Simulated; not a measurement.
# C: tests of the settings, part 2 of 2

Aim, for C: see how the SCF method moves the results.

DFT r2SCAN, scalar-relativistic, plane waves, PAW.

### Step 6. SCF method: davidson

Input file input.yaml:

```yaml
crystal:
  lattice:
    - [1.22804797, -2.12706182, 0.0]
    - [1.22804797, 2.12706182, 0.0]
    - [0.0, 0.0, 7.17326776]
  atoms:
    - { symbol: C, position: [0.08337946, 0.91662054, 0.7531376] }
    - { symbol: C, position: [0.58337946, 0.41662054, 0.2468624] }
    - { symbol: C, position: [0.91662054, 0.08337946, 0.2468624] }
    - { symbol: C, position: [0.41662054, 0.58337946, 0.7531376] }
basis:
  ecutwfc: 500
kpoints:
  mp_grid: { grid: [18, 18, 6] }
hamiltonian:
  xc: r2scan
scf:
  occupations: { method: gaussian, width: 0.1 }
  eigensolver: { kind: davidson }
output:
  forces: true
  stress: true
  eigenvalues: true
```

The run is started by

```sh
> dft run input.yaml --threads 1 --pin off --max-ram 2560MiB --backend cpu --events-out ev --progress --plain --runs-dir out
```

The program printed:

```text
Warning: RAYON_NUM_THREADS=1 ignored (pool sized by the plan → 1); use --threads N
Engine: dft, x86_64-unknown-linux-gnu
Pseudopotentials: kind: paw
Pseudopotential: C, paw, valence charge 4, recommended cutoff 500 eV (meta_gga), C.paw
Functional definition: r2SCAN
  parameter k0 = 0.174
  parameter k1 = 0.065
  parameter a1 = 4.9479
  exchange = r2scan_x(k0 = k0, k1 = k1, a1 = a1)
  correlation = r2scan_c
Crystal: 4 atoms, lattice volume = 37.475 Å³
Basis set: ecut = 500 eV, 957 PW (Γ), exchange–correlation on 72×72×216 points (64 copies of the dense FFT grid, shifted against one another)
Bands: 12, of which v1, the nominal top of the filled ones, is band 8 counted from 1 (7 counted from 0)
Symmetry: 8 space group operations
Space group: Cmme (ITA 67), of the structure as read, at distance tolerance 3.3e-5 Å
k-points: 364 of 1944
Non-local potential: C, projectors of the file, l = 0: 2, l = 1: 2, l = 2: 1
PAW form: soft (Blöchl's): semilocal exchange-correlation on the pseudo side does not see the compensation charge
PAW frozen core: C, regenerated for the run's functional (the file was generated under x = pbe(κ = 0.804, μ = 0.2195149727645171), c = pbe(β = 0.06672455060314922))
PAW one-centre angular grid: C, 302 points (default); XC on 239 of its mesh's 2573 points in the sphere
Initial density: superposition of atomic densities (neutral atoms: chi_scale 0, normalization atom), corrected by the library's trained network
Initial wavefunctions: pseudopotential atomic-orbital guess
Functional: x = r2scan, c = r2scan; τ floored in thin density (d = 2e-4 eV/Å³)
SCF iter   1: F=—  HF=-1006.592672 eV  |F-HF|=—  |Δ(HF+E_count)|=         —  Δρ=7.46e-3  dr2=5.75e-3  dr2_τ=8.24e-1  ethr=1.77e-3  ⟨swp⟩=9.0  Hψ=22740  notcnv=0
preconditioner: auto → none  [metal: Δε(μ)=0.025 eV  Ē_g=16.576 eV  σ=0.100 eV  W_gap=0.14  n_scr=4 (ndim 8)  ℏωp=24.3 eV  f_vac=0.058  D(μ)=0.08/eV (n_scr^D=0)  sad-step TF]
SCF iter   2: F=—  HF=-1006.668753 eV  |F-HF|=—  |Δ(HF+E_count)|=   7.61e-2  Δρ=5.28e-3  dr2=3.07e-3  dr2_τ=1.41e-4  ethr=3.59e-5  ⟨swp⟩=3.3  Hψ=11837  notcnv=0  defer=31
SCF iter   3: F=—  HF=-1006.668901 eV  |F-HF|=—  |Δ(HF+E_count)|=   1.48e-4  Δρ=1.35e-3  dr2=4.06e-4  dr2_τ=1.05e-4  ethr=1.92e-5  ⟨swp⟩=2.9  Hψ=8003  notcnv=0  defer=35
SCF iter   4: F=—  HF=-1006.668852 eV  |F-HF|=—  |Δ(HF+E_count)|=   4.88e-5  Δρ=7.59e-4  dr2=1.03e-4  dr2_τ=7.13e-6  ethr=2.54e-6  ⟨swp⟩=2.0  Hψ=7411  notcnv=0  defer=12
iter 5 solved again at ethr=6.33e-9 eV; its pass at ethr=6.41e-7 eV (dr2=1.01e-6 eV) is discarded
SCF iter   5: F=—  HF=-1006.668845 eV  |F-HF|=—  |Δ(HF+E_count)|=   7.01e-6  Δρ=3.03e-5  dr2=1.05e-6  dr2_τ=4.79e-8  ethr=6.33e-9  ⟨swp⟩=3.1  Hψ=17491  notcnv=0  defer=7
SCF iter   6: F=—  HF=-1006.668845 eV  |F-HF|=—  |Δ(HF+E_count)|=   3.34e-8  Δρ=4.64e-5  dr2=5.18e-7  dr2_τ=3.25e-8  ethr=6.33e-9  ⟨swp⟩=3.0  Hψ=8937  notcnv=0  defer=6
SCF iter   7: F=-1006.668845 eV  HF=-1006.668845 eV  |F-HF|=5.70e-9  |Δ(HF+E_count)|=   1.88e-8  Δρ=2.20e-5  dr2=8.45e-8  dr2_τ=3.06e-9  ethr=3.24e-9  ⟨swp⟩=2.4  Hψ=7494  notcnv=0  defer=5
the search or the solves at the SCF's close may have found levels that the self-consistency loop had missed (the run counts none). By its estimate they hold under 1e-12 electrons; where the run keeps them, the occupations were computed again with them
SCF 1 converged in 7 iterations: F = -1006.668845 eV  dr2 = 8.45e-8
  Residual-converged pass: ⟨swp⟩=3.4  Hψ=10374  notcnv=0  max |occ|·‖R‖ = 6.7e-6 eV (tolerance 6.7e-6 eV)  dr2=8.30e-8  dr2_τ=2.99e-9  dr2_onsite=2.20e-9  max |Δocc| = 7.0e-10
SCF converged after 7 iterations
Free energy (F): -1006.668845 eV
Harris-Foulkes:  -1006.668845 eV  (|F-HF|=5.70e-9)
Internal energy: -1006.668460 eV  (E = F + TS)
E sigma→0 (E₀):  -1006.668653 eV
Entropy (-TS):   -0.000385 eV (-0.096 meV/atom)
Fermi energy:    6.302309 eV
--- Per-component energies (eV) ---
  E_band       = -55.464735
  E_kinetic    = 363.408124
  E_local      = -684.212887  (includes V_loc(G=0)·N_el)
  E_nonlocal   = 107.790033
  E_hartree    = 215.738525
  E_xc         = -188.827930
  E_vxc        = -261.591515  (∫ρ·V_xc dr)
  E_paw        = -403.511867  (= ΣΔE_a)
  E_vpaw       = -27.010206  (= ΣTr[D̂ρ^β])
  E_aug_tail   = 0.000021  (compensation charges beyond the density's cutoff)
  E_vtau       = 14.670664  (kinetic-family band-sum trace: ∫τ·v_τ [+ j·A + Jᵃ·Aᵃ] dr)
  E_ewald      = -416.953384
  E_core_change = -0.099095  (= ΣΔE_core)
  E_smearing   = -0.000385  (= −TS)
  E_closure    = 0.000000  (closes the sum)
  Σ components = -1006.668845   (vs F -1006.668845, Δ=0.00e0)
--- Forces (eV/Å), atoms counted from 1 ---
  atom   1  C      0.00000000     0.02222986    -0.00685357
  atom   2  C      0.00000000     0.02222986     0.00685357
  atom   3  C     -0.00000000    -0.02222986     0.00685357
  atom   4  C     -0.00000000    -0.02222986    -0.00685357
  max |Σ_I F_I| component: 3.33e-16 eV/Å
--- Stress (GPa, compression-positive) ---
        0.002452      -0.000000      -0.000000
       -0.000000      -0.196884      -0.000000
       -0.000000      -0.000000      -0.158930
  P = ⅓ Tr σ = -0.1178 GPa (-1.178 kbar)
--- Band table (eV; the first three rows and the last of 364) ---
  k-point 0: bands = ["-14.6312", "-14.4573", "-2.4976", "-1.0736", "3.0551", "3.0613", "3.0620", "3.0808", "10.1702", "15.0287", "15.0644", "15.0843"]
  k-point 1: bands = ["-14.6201", "-14.4693", "-2.4156", "-1.1856", "3.0555", "3.0609", "3.0632", "3.0795", "10.4531", "15.0327", "15.0656", "15.0830"]
  k-point 2: bands = ["-14.5897", "-14.5013", "-2.1847", "-1.4750", "3.0566", "3.0598", "3.0665", "3.0762", "11.2488", "13.8428", "15.0433", "15.0691"]
  k-point 363: bands = ["-9.0286", "-9.0142", "-7.8003", "-7.7893", "-0.5400", "-0.5362", "3.7348", "3.8137", "8.0341", "8.1077", "14.0580", "14.0830"]
```

Run time: 12 s. Hardware: 1 thread of Intel Xeon 6975P-C (Granite Rapids), shared host; peak memory 0.48 GiB.

This run gives -251.6672 eV/atom at zero smearing, pressure -0.12 GPa, largest force 0.023 eV/Å and a gap of 0.03 eV on the mesh.

### Step 7. The sweep of the SCF method side by side

Broyden and MSR1 are mixers and start from plain atomic densities here; direct minimisation and the Davidson eigensolver start from the program's default start, so the two pairs are not like for like.

| SCF method | converged | SCF cycles | energy above the lowest (meV/atom) | CPU time |
| --- | --- | --- | --- | --- |
| broyden | yes | 8 | 0.00 | 10 s |
| msr1 | yes | 9 | 0.00 | 12 s |
| direct-min | yes | 5 | 0.00 | 23 s |
| davidson | yes | 7 | 0.00 | 12 s |

Times: CPU seconds on a shared machine, a rough guide.

Residual dr2 (eV) at cycles 1, 3, 5 and 9:

| SCF method | 1 | 3 | 5 | 9 |
| --- | --- | --- | --- | --- |
| broyden | 4.8e+00 | 6.8e-02 | 1.4e-04 | done |
| msr1 | 4.8e+00 | 9.0e-03 | 1.0e-03 | 2.6e-10 |
| direct-min | 5.7e-03 | 1.9e-06 | 1.2e-09 | done |
| davidson | 5.7e-03 | 4.1e-04 | 1.0e-06 | done |

### Step 8. Summary of results

The summary covers parts 1 to 2.

```
                 quantity              value
fewest cycles, SCF method  5 with direct-min
```

**Reading.** Cycles by SCF method: 5 for direct-min, up to 9 for msr1. Cycles differ in cost: the least time, 10 s, goes to broyden, and the two pairs had different starts. All converged runs end on the same energy: here the setting changes the path, not the answer.
